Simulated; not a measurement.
# ScAl: where the electrons are, part 2 of 2

Aim: see in ScAl how the density differs from that of free atoms, which states sit where, how charge passes between sublattices, where an added electron goes and how the functional moves the density. The geometry is as listed and is not relaxed.

DFT PBE, scalar-relativistic, plane waves, PAW.

**7. Adding 0.25 electron a cell**

A uniform background keeps the cell neutral, and the atoms stay fixed.

input.yaml reads:

```yaml
crystal:
  lattice:
    - [3.37034897, 0.0, 0.0]
    - [0.0, 3.37034897, 0.0]
    - [0.0, 0.0, 3.37034897]
  atoms:
    - { symbol: Sc, position: [0.5, 0.5, 0.5] }
    - { symbol: Al, position: [0.0, 0.0, 0.0] }
total_charge: -0.25
basis:
  ecutwfc: 420
  fft_grid_basis: typed
kpoints:
  mp_grid: { grid: [10, 10, 10] }
hamiltonian:
  xc: pbe
  pseudopotentials: { kind: paw }
scf:
  occupations: { method: gaussian, width: 0.05 }
output:
  forces: true
  stress: true
  eigenvalues: true
  bader: true
  write_density: true
  volumetric_format: npy
```

Run with:

```
$ dft run input.yaml --threads 1 --pin off --max-ram 2560MiB --backend cpu --events-out ev --progress --plain --runs-dir out
```

What it wrote, cut to the lines that bear on the results:

```text
Warning: RAYON_NUM_THREADS=1 ignored (pool sized by the plan → 1); use --threads N
[...]
Pseudopotentials: kind: paw
Pseudopotential: Sc, paw, valence charge 11, recommended cutoff 420 eV (normal), Sc.paw
Pseudopotential: Al, paw, valence charge 3, recommended cutoff 420 eV (normal), Al.paw
Functional definition: PBE
[...]
Crystal: 2 atoms, lattice volume = 38.285 Å³
Basis set: ecut = 420 eV, 739 PW (Γ), exchange–correlation on 48×48×48 points (8 copies of the dense FFT grid, shifted against one another)
Bands: 12, of which v1, the nominal top of the filled ones, is band 7 counted from 1 (6 counted from 0)
Symmetry: 48 space group operations
Space group: Pm-3m (ITA 221), of the structure as read, at distance tolerance 3.4e-5 Å
k-points: 56 of 1000
[...]
SCF iter   1: F=—  HF=-2671.960807 eV  |F-HF|=—  |Δ(HF+E_count)|=         —  Δρ=3.51e-2  dr2=6.48e-1  ethr=1.77e-3  ⟨swp⟩=5.1  Hψ=3474  notcnv=0
[...]
SCF converged after 7 iterations
Free energy (F): -2671.765705 eV
[...]
E sigma→0 (E₀):  -2671.765185 eV
Entropy (-TS):   -0.001040 eV (-0.520 meV/atom)
Fermi energy:    9.896906 eV
[...]
--- Forces (eV/Å), atoms counted from 1 ---
  atom   1  Sc     0.00000000    -0.00000000     0.00000000
  atom   2  Al    -0.00000000     0.00000000    -0.00000000
[...]
--- Stress (GPa, compression-positive) ---
       -5.382789      -0.000000       0.000000
       -0.000000      -5.382789       0.000000
        0.000000       0.000000      -5.382789
  P = ⅓ Tr σ = -5.3828 GPa (-53.828 kbar)
--- Band table (eV; the first three rows and the last of 56) ---
  k-point 0: bands = ["-39.6597", "-18.2499", "-18.2499", "-18.2499", "1.0433", "8.9503", "8.9503", "12.4243", "12.4243", "12.4243", "13.2330", "13.2330"]
[...]
--- Bader charges: 2 sites ---
  site symbol  charge [e]  shift [e]
     0     Sc      1.0283     0.0000
     1     Al     -1.2783     0.0000
  estimated error of the sums over rays = 2.3e-4 e
```

Run time: 15 s. Hardware: 1 thread of Arm Neoverse N1, shared host; peak memory 0.3 GiB.

Change of density for each electron added.

Density after less before, for each carrier, in a lattice plane of the grid's cell (edges 3.37 and 3.37 Å, at 0.000 of the third edge), which holds Al.

Ten even steps from ' ' (5.81 × 10⁻³ per Å³) to '@' (38.97 × 10⁻³ per Å³):
```
      ..::==++++++==--::::::--==++++++==::..    
    ..::--++**++++==----------==++++**++--::..  
..::::==++******++====------====++******++==::::
--====++********++==============++********++====
++++++**********++++++++++++++++++**********++++
++++++++++******************************++++++++
========++++++******##########******++++++======
------======++****##%%%%%%%%%%##****++======----
::::------==++**####%%@@@@@@%%####**++==------::
::::::----==++**##%%@@@@@@@@@@%%##**++==----::::
::::------==++**####%%@@@@@@%%####**++==------::
------======++****##%%%%%%%%%%##****++======----
========++++++******##########******++++++======
++++++++++******************************++++++++
++++++**********++++++++++++++++++**********++++
--====++********++==============++********++====
..::::==++******++====------====++******++==::::
    ..::--++**++++==----------==++++**++--::..  
      ..::==++++++==--::::::--==++++++==::..    
        ::==++++====--::::::--====++++==::      
```
Columns run along the first of these edges and rows up along the second, over one cell in 24 and 20 even steps from the bottom left corner. Atoms in the plane (fractional): Al at (0.00, 0.00).

> On which atoms does the carrier sit?

- In space (atomic cells sized by Bader volumes, not orbital character) the change of density that the added electron brings, screening included, divides as Al about 55 % and Sc about 45 %; this need not match the band edge's orbital character.
- Outside the cores it is densest at the edge of the Sc core regions.
- There is almost no counter-flow of charge.

**8. The same cell with PBEsol**

input.yaml reads:

```yaml
crystal:
  lattice:
    - [3.37034897, 0.0, 0.0]
    - [0.0, 3.37034897, 0.0]
    - [0.0, 0.0, 3.37034897]
  atoms:
    - { symbol: Sc, position: [0.5, 0.5, 0.5] }
    - { symbol: Al, position: [0.0, 0.0, 0.0] }
basis:
  ecutwfc: 420
  fft_grid_basis: typed
kpoints:
  mp_grid: { grid: [10, 10, 10] }
hamiltonian:
  xc: pbesol
  pseudopotentials: { kind: paw }
scf:
  occupations: { method: gaussian, width: 0.05 }
output:
  forces: true
  stress: true
  eigenvalues: true
  bader: true
  write_density: true
  volumetric_format: npy
```

Run with:

```
$ dft run input.yaml --threads 1 --pin off --max-ram 2560MiB --backend cpu --events-out ev --progress --plain --runs-dir out
```

What it wrote, cut to the lines that bear on the results:

```text
Warning: RAYON_NUM_THREADS=1 ignored (pool sized by the plan → 1); use --threads N
[...]
[... 3 set-up lines as earlier in the session ...]
Functional definition: PBEsol
[...]
Crystal: 2 atoms, lattice volume = 38.285 Å³
Basis set: ecut = 420 eV, 739 PW (Γ), exchange–correlation on 48×48×48 points (8 copies of the dense FFT grid, shifted against one another)
Bands: 11, of which v1, the nominal top of the filled ones, is band 7 counted from 1 (6 counted from 0)
[... 2 set-up lines as earlier in the session ...]
k-points: 56 of 1000
[...]
SCF iter   1: F=—  HF=-2636.848162 eV  |F-HF|=—  |Δ(HF+E_count)|=         —  Δρ=2.56e-3  dr2=3.61e-3  ethr=1.77e-3  ⟨swp⟩=5.0  Hψ=3284  notcnv=0
[...]
SCF converged after 6 iterations
Free energy (F): -2636.846442 eV
[...]
E sigma→0 (E₀):  -2636.845842 eV
Entropy (-TS):   -0.001199 eV (-0.599 meV/atom)
Fermi energy:    9.567356 eV
[...]
--- Forces (eV/Å), atoms counted from 1 ---
  atom   1  Sc     0.00000000    -0.00000000     0.00000000
  atom   2  Al     0.00000000    -0.00000000    -0.00000000
[...]
--- Stress (GPa, compression-positive) ---
       -1.828661       0.000000       0.000000
       -0.000000      -1.828661       0.000000
        0.000000       0.000000      -1.828661
  P = ⅓ Tr σ = -1.8287 GPa (-18.287 kbar)
--- Band table (eV; the first three rows and the last of 56) ---
  k-point 0: bands = ["-39.6948", "-18.3705", "-18.3705", "-18.3705", "1.0840", "8.8636", "8.8636", "12.2454", "12.2454", "12.2454", "13.2572"]
[...]
--- Bader charges: 2 sites ---
  site symbol  charge [e]  shift [e]
     0     Sc      1.1043     0.0000
     1     Al     -1.1043     0.0000
  estimated error of the sums over rays = 2.2e-4 e
```

It took 15 s on 1 thread of Arm Neoverse N1, shared host; peak memory 0.29 GiB.

**9. Results**

The summary covers parts 1 to 2.

| quantity | value |
| --- | --- |
| gap on the mesh | none (metal) |
| pressure | 0.5 GPa |
| Bader charges | Sc +1.15, Al -1.15 e |
| the states at the Fermi level | Sc 3d (75 %), Al 3p (10 %) and Sc 4s (10 %) |
| with PBEsol | gap none (metal), -1.8 GPa, 15 s against 15 s |

Al–Sc (2.92 Å): Δρ is about zero at the midpoint. Outside the cores the largest gain is 0.04 e/Å³, 1.7 Å from an Al nucleus, and the largest loss 0.03 e/Å³, at the edge of the Al core regions. In space (atomic cells sized by Bader volumes, not orbital character) the change of density that the added electron brings, screening included, divides as Al about 55 % and Sc about 45 %; this need not match the band edge's orbital character.
